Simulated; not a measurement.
# Ta: the cost of one run

Computed with an electronic-structure code (DFT PBEsol, scalar-relativistic, plane waves, PAW, unless a step's input says otherwise).

## (1) The system as given

Symmetry: P2/m, No. 10, monoclinic system. Conventional cell: a = 7.309 Å, b = 2.984 Å, c = 27.337 Å, α = 90.00°, β = 90.00°, γ = 90.00°. Around Ta (site symmetry m) lie 7 Ta at 2.98 Å. Around Ta (site symmetry m) lie 9 Ta at 2.98 Å. Around Ta (site symmetry m) lie 10 Ta at 2.98 Å. Around Ta (site symmetry m) lie 12 Ta at 2.98 Å. Ta (site symmetry 2/m) is surrounded by 12 Ta at 2.98 Å.

As a file:

```xyz
13
Lattice="2.9840 0.0000 0.0000 0.0000 7.3093 0.0000 0.0000 0.0000 27.3368" Properties=species:S:1:pos:R:3 pbc="T T T"
Ta    1.4920    4.8728    8.5000
Ta    0.0000    2.4364    9.3614
Ta    1.4920    0.0000   10.2228
Ta    0.0000    4.8728   11.0842
Ta    1.4920    2.4364   11.9456
Ta    0.0000    0.0000   12.8070
Ta    1.4920    4.8728   13.6684
Ta    0.0000    2.4364   14.5298
Ta    1.4920    0.0000   15.3912
Ta    0.0000    4.8728   16.2526
Ta    1.4920    2.4364   17.1140
Ta    0.0000    0.0000   17.9754
Ta    1.4920    4.8728   18.8368
```

Slab cut from the bulk at the bulk's listed lattice constants, lower half held.

## (2) Relaxing the atoms

input.yaml reads:

```yaml
crystal:
  lattice:
    - [2.98399062, 0.0, 0.0]
    - [0.0, 7.30925441, 0.0]
    - [0.0, 0.0, 27.3368469926]
  atoms:
    - { symbol: Ta, position: [0.5, 0.66666667, 0.3109356394] }
    - { symbol: Ta, position: [0.0, 0.33333333, 0.3424463748] }
    - { symbol: Ta, position: [0.5, 0.0, 0.3739570999] }
    - { symbol: Ta, position: [0.0, 0.66666667, 0.4054678249] }
    - { symbol: Ta, position: [0.5, 0.33333333, 0.4369785499] }
    - { symbol: Ta, position: [0.0, 0.0, 0.468489275] }
    - { symbol: Ta, position: [0.5, 0.66666667, 0.5] }
    - { symbol: Ta, position: [0.0, 0.33333333, 0.531510725] }
    - { symbol: Ta, position: [0.5, 0.0, 0.5630214501] }
    - { symbol: Ta, position: [0.0, 0.66666667, 0.5945321751] }
    - { symbol: Ta, position: [0.5, 0.33333333, 0.6260429001] }
    - { symbol: Ta, position: [0.0, 0.0, 0.6575536252] }
    - { symbol: Ta, position: [0.5, 0.66666667, 0.6890643606] }
basis:
  ecutwfc: 420.0
  fft_grid_basis: typed
kpoints:
  mp_grid: { grid: [9, 4, 1] }
hamiltonian:
  xc: pbesol
  pseudopotentials: { kind: paw }
scf:
  occupations: { method: gaussian, width: 0.1 }
output:
  forces: true
  eigenvalues: true
efield:
  axis: 3
  dipole_correction: true
  ramp_width: 0.04
relax:
  adjacent_minimum: "off"
  f_tol: 0.04
  max_steps: 40
  constraints: [{ sites: [0, 1, 2, 3, 4, 5] }]
```

Run with:

```
> dft run input.yaml --threads 2 --pin off --max-ram 4423MiB --backend cpu --events-out ev --progress --plain --runs-dir out
```

What time and memory should one allow on 2 threads of Intel Xeon Platinum 8259CL at 2.50GHz (Skylake/Cascade Lake), shared host?

About 11 min, with a peak of 1.4 GiB.
